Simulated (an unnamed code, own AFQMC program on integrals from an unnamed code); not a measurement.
# The iron atom (quintet): quantum Monte Carlo beside coupled cluster, def2-TZVPP

Aim: compute the iron atom (quintet) with auxiliary-field quantum Monte Carlo on the same integrals as coupled cluster, and set the energies side by side.

Program: unnamed code, Gaussian basis, and an in-house AFQMC program on its integrals; all values are calculated. Level of theory: def2-TZVPP, frozen cores. These are calculated values, not measurements.

The runs, in order: CCSD(T) on UHF; PBE (unrestricted); CCSDT(Q) on UHF; r2SCAN (unrestricted); PBE0 (unrestricted); B3LYP (unrestricted); wB97M-V (unrestricted); B2PLYP (unrestricted); Phaseless AFQMC, CISD trial on UHF; Phaseless AFQMC, single-determinant trial on UHF; Free-projection AFQMC, CISD trial on UHF.

## Step 1: The atom

A free atom, in its lowest state of this spin that the program finds.

1 atom, charge 0, spin multiplicity 5.

## Step 2: CCSD(T) on UHF

Input file in.yaml:

```yaml
crystal:
  periodic: [false, false, false]
  atoms:
    - {symbol: Fe, position_ang: [0.000000, 0.000000, 0.000000]}
basis:
  gaussian: {orbitals: def2-TZVPP}
magnetization: {spin_polarized: true, initial_magnetization: 4}
correlation: {method: ccsd_t, electrons: outside_noble_gas, hamiltonian_folder: ham}
```

Run with:

```sh
dft run in.yaml --threads 1 --pin off --events-out ev --progress --plain --max-ram 24576MiB --backend cuda --devices 0, --max-vram 18GiB
```

Output, cut to the lines that bear on the results:

```text
Functional definition: HF
  name "HF"
  cite "Fock, Z. Phys. 61, 126 (1930) doi:10.1007/BF01340294"
  parent pbe
[...]
451 factors; integrals over basis functions are off by at most 1.7e-4 eV
[...]
mean field -34352.44387861 eV, -1262.4290276160 hartree, gradient 4.2e-10 eV, S^2 6.015776; 20 other end points of the search recorded, 0 dependent functions left out
determinant -34352.44387861 eV, -1262.4290276160 hartree, with singles and doubles -34357.61649066 eV, -1262.6191176028 hartree
determinant -34352.44377167 eV, -1262.4290236860 hartree, with singles and doubles -34357.61670605 eV, -1262.6191255184 hartree
determinant -34352.44367133 eV, -1262.4290199987 hartree, with singles and doubles -34357.61650416 eV, -1262.6191180991 hartree
determinant -34350.60459651 eV, -1262.3614352456 hartree, with singles and doubles -34356.54191433 eV, -1262.5796276512 hartree
determinant -34350.23467949 eV, -1262.3478410460 hartree, with singles and doubles -34356.31550207 eV, -1262.5713071539 hartree
determinant -34349.17150088 eV, -1262.3087699525 hartree, with singles and doubles -34355.45103666 eV, -1262.5395386360 hartree
determinant -34348.79173896 eV, -1262.2948139594 hartree, with singles and doubles -34354.24446845 eV, -1262.4951980722 hartree
determinant -34352.44387861 eV, -1262.4290276160 hartree, with singles and doubles -34357.55628237 eV, -1262.6169049892 hartree
determinant -34352.44377167 eV, -1262.4290236860 hartree, with singles and doubles -34357.55607000 eV, -1262.6168971847 hartree
determinant -34352.44367133 eV, -1262.4290199987 hartree, with singles and doubles -34357.55587072 eV, -1262.6168898611 hartree
9 core orbitals not correlated: weight in the atoms' cores, before any rotation towards them, 1.000 or more for the frozen orbitals, at most 0.000 for the correlated occupied ones
reference -34352.44387861 eV, -1262.4290276160 hartree; 6, 2 occupied and 49, 53 virtual orbitals, 451 factors
second order -4.79963372 eV of doubles, -0.00000000 eV of singles
cycle   1  -5.11240506 eV  change   -1.3e-6 eV  update   4.1e-6
perturbative correction -0.15946688 eV, -0.0058602999 hartree
Total energy: -34357.71575055 eV, -1262.6227653366 hartree
```

Run time: 9.5 s. Hardware: 1 × NVIDIA H100 80GB HBM3 with 1 thread of AMD EPYC 7R13 (Zen 3), shared host; peak host memory 0.86 GiB.

From the report: ⟨S²⟩ of the determinant 6.016 (pure quintet: 6.00); correlation -5.2719 eV; T1 0.021; largest double amplitude 0.13.

This run also writes the integrals to the folder ham.

## Step 3: PBE (unrestricted)

Input file in.yaml:

```yaml
crystal:
  periodic: [false, false, false]
  atoms:
    - {symbol: Fe, position_ang: [0.000000, 0.000000, 0.000000]}
basis:
  gaussian: {orbitals: def2-TZVPP}
magnetization: {spin_polarized: true, initial_magnetization: 4}
hamiltonian: {xc: {name: PBE}}
output: {orbitals: {seedname: orbitals}}
```

Run with:

```sh
dft run in.yaml --threads 1 --pin off --events-out ev --progress --plain --max-ram 8192MiB --backend cpu
```

Output, cut to the lines that bear on the results:

```text
Functional definition: PBE
  name "PBE"
  cite "Perdew, Burke & Ernzerhof, Phys. Rev. Lett. 77, 3865 (1996) doi:10.1103/PhysRevLett.77.3865"
  parent pbe
[...]
471 factors; their error is unknown
[...]
mean field -34379.41476714 eV, -1263.4201894880 hartree, gradient 8.6e-7 eV, S^2 6.007733; 7 other end points of the search recorded, 0 dependent functions left out
reference -34379.41479202 eV, -1263.4201904023 hartree; 15, 11 occupied and 49, 53 virtual orbitals, 471 factors
Total energy: -34379.41479202 eV, -1263.4201904023 hartree
```

Run time: 11 s. Hardware: 1 thread of AMD EPYC 7R13 (Zen 3), shared host; peak memory 0.73 GiB.

From the report: ⟨S²⟩ of the determinant 6.008 (pure quintet: 6.00).

## Step 4: CCSDT(Q) on UHF

Edit in.yaml of step 3 so:

```diff
@@ -7,3 +7,2 @@
 magnetization: {spin_polarized: true, initial_magnetization: 4}
-hamiltonian: {xc: {name: PBE}}
-output: {orbitals: {seedname: orbitals}}
+correlation: {method: ccsdt_q, electrons: outside_noble_gas}
```

Run with:

```sh
dft run in.yaml --threads 1 --pin off --events-out ev --progress --plain --max-ram 24576MiB --backend cuda --devices 0, --max-vram 18GiB
```

Output, cut to the lines that bear on the results:

```text
Functional definition: HF
  name "HF"
  cite "Fock, Z. Phys. 61, 126 (1930) doi:10.1007/BF01340294"
  parent pbe
[...]
714 factors; integrals over basis functions are off by at most 4.2e-8 eV
[...]
mean field -34352.44387928 eV, -1262.4290276407 hartree, gradient 2.2e-9 eV, S^2 6.015776; 20 other end points of the search recorded, 0 dependent functions left out
determinant -34352.44387928 eV, -1262.4290276407 hartree, with singles and doubles -34357.61648364 eV, -1262.6191173449 hartree
determinant -34352.44377238 eV, -1262.4290237123 hartree, with singles and doubles -34357.61651632 eV, -1262.6191185460 hartree
determinant -34352.44367199 eV, -1262.4290200232 hartree, with singles and doubles -34357.61652901 eV, -1262.6191190122 hartree
determinant -34350.60459750 eV, -1262.3614352822 hartree, with singles and doubles -34356.54188532 eV, -1262.5796265850 hartree
[...]
determinant -34352.44387928 eV, -1262.4290276407 hartree, with singles and doubles -34357.55627058 eV, -1262.6169045556 hartree
determinant -34352.44377238 eV, -1262.4290237123 hartree, with singles and doubles -34357.55605861 eV, -1262.6168967659 hartree
determinant -34352.44367199 eV, -1262.4290200232 hartree, with singles and doubles -34357.55585949 eV, -1262.6168894486 hartree
9 core orbitals not correlated: weight in the atoms' cores, before any rotation towards them, 1.000 or more for the frozen orbitals, at most 0.000 for the correlated occupied ones
reference -34352.44387928 eV, -1262.4290276407 hartree; 6, 2 occupied and 49, 53 virtual orbitals, 714 factors
second order -4.79965131 eV of doubles, -0.00000000 eV of singles
cycle   1  -4.93236681 eV  change   -1.3e-1 eV  update   7.7e-2
[...]
cycle  22  -5.28614140 eV  change   -5.4e-7 eV  update   9.7e-7
perturbative correction -0.00325235 eV, -0.0001195217 hartree
Total energy: -34357.73327303 eV, -1262.6234092757 hartree
```

It took 9.5 s on 1 × NVIDIA H100 80GB HBM3 with 1 thread of AMD EPYC 7R13 (Zen 3), shared host; peak host memory 0.9 GiB.

From the report: ⟨S²⟩ of the determinant 6.016 (pure quintet: 6.00); correlation -5.2894 eV; T1 0.021; largest double amplitude 0.14.

## Step 5: r2SCAN (unrestricted)

Edit in.yaml of step 4 so:

```diff
@@ -7,2 +7,2 @@
 magnetization: {spin_polarized: true, initial_magnetization: 4}
-correlation: {method: ccsdt_q, electrons: outside_noble_gas}
+hamiltonian: {xc: {name: r2SCAN}}
```

Run with:

```sh
dft run in.yaml --threads 1 --pin off --events-out ev --progress --plain --max-ram 8192MiB --backend cpu
```

Output, cut to the lines that bear on the results:

```text
Functional definition: r2SCAN
  name "r2SCAN"
  cite "Furness, Kaplan, Ning, Perdew & Sun, J. Phys. Chem. Lett. 11, 8208 (2020) doi:10.1021/acs.jpclett.0c02405"
  cite "Furness, Kaplan, Ning, Perdew & Sun, J. Phys. Chem. Lett. 11, 9248 (2020) doi:10.1021/acs.jpclett.0c03077"
  parent r2scan
[...]
471 factors; their error is unknown
[...]
mean field -34385.30694316 eV, -1263.6367229631 hartree, gradient 6.9e-6 eV, S^2 6.016568; 22 other end points of the search recorded, 0 dependent functions left out
reference -34385.30695867 eV, -1263.6367235329 hartree; 15, 11 occupied and 49, 53 virtual orbitals, 471 factors
Total energy: -34385.30695867 eV, -1263.6367235329 hartree
```

Run time: 29 s. Hardware: 1 thread of AMD EPYC 7R13 (Zen 3), shared host; peak memory 0.73 GiB.

From the report: ⟨S²⟩ of the determinant 6.017 (pure quintet: 6.00).

## Step 6: PBE0 (unrestricted)

Edit in.yaml of step 5 so:

```diff
@@ -7,2 +7,3 @@
 magnetization: {spin_polarized: true, initial_magnetization: 4}
-hamiltonian: {xc: {name: r2SCAN}}
+hamiltonian: {xc: {name: PBE0}}
+output: {orbitals: {seedname: orbitals}}
```

Same command.

Output:

```text
Functional definition: PBE0
  name "PBE0"
  cite "Adamo & Barone, J. Chem. Phys. 110, 6158 (1999) doi:10.1063/1.478522"
  cite "Perdew, Burke & Ernzerhof, Phys. Rev. Lett. 77, 3865 (1996) doi:10.1103/PhysRevLett.77.3865"
  parent pbe
  parameter a = 0.25
  parameter kappa = 0.804
  parameter beta = 0.06672455060314922
  exchange = (1 - a)*pbe_x(kappa = kappa, mu = beta*pi^2/3) + a*exact_x
  correlation = pbe_c(beta = beta)
540 factors; their error is unknown
mean field evaluation 1: about -34373.0692 eV, gradient 5.2e1 eV
mean field evaluation 2: about -34225.9619 eV, gradient 2.0e2 eV
mean field evaluation 4: about -34378.5303 eV, gradient 9.3e0 eV
mean field evaluation 8: about -34378.8398 eV, gradient 3.1e0 eV
mean field evaluation 16: about -34379.7207 eV, gradient 3.0e-1 eV
mean field evaluation 32: about -34379.8610 eV, gradient 8.4e-6 eV
mean field -34379.86096505 eV, -1263.4365869587 hartree, gradient 8.3e-6 eV, S^2 6.009432; 4 other end points of the search recorded, 0 dependent functions left out
reference -34379.86098418 eV, -1263.4365876617 hartree; 15, 11 occupied and 49, 53 virtual orbitals, 540 factors
Total energy: -34379.86098418 eV, -1263.4365876617 hartree
```

It took 5 s on 1 thread of AMD EPYC 7R13 (Zen 3), shared host; peak memory 1.6 GiB.

From the report: ⟨S²⟩ of the determinant 6.009 (pure quintet: 6.00).

## Step 7: B3LYP (unrestricted)

Edit in.yaml of step 6 so:

```diff
@@ -7,3 +7,2 @@
 magnetization: {spin_polarized: true, initial_magnetization: 4}
-hamiltonian: {xc: {name: PBE0}}
-output: {orbitals: {seedname: orbitals}}
+hamiltonian: {xc: {name: B3LYP}}
```

Launched as before.

Output, cut to the lines that bear on the results:

```text
Functional definition: B3LYP
  name "B3LYP"
  cite "Stephens, Devlin, Chabalowski & Frisch, J. Phys. Chem. 98, 11623 (1994) doi:10.1021/j100096a001"
  cite "Becke, Phys. Rev. A 38, 3098 (1988) doi:10.1103/PhysRevA.38.3098"
  cite "Lee, Yang & Parr, Phys. Rev. B 37, 785 (1988) doi:10.1103/PhysRevB.37.785"
  cite "Vosko, Wilk & Nusair, Can. J. Phys. 58, 1200 (1980) doi:10.1139/p80-159"
[...]
530 factors; their error is unknown
[...]
mean field -34386.99499310 eV, -1263.6987576541 hartree, gradient 6.2e-7 eV, S^2 6.009217; 5 other end points of the search recorded, 0 dependent functions left out
reference -34386.99514021 eV, -1263.6987630601 hartree; 15, 11 occupied and 49, 53 virtual orbitals, 530 factors
Total energy: -34386.99514021 eV, -1263.6987630601 hartree
```

Wall time 8 s (1 thread of AMD EPYC 7R13 (Zen 3), shared host); peak memory 1.6 GiB.

From the report: ⟨S²⟩ of the determinant 6.009 (pure quintet: 6.00).

(Continued in part 2 of 2.)
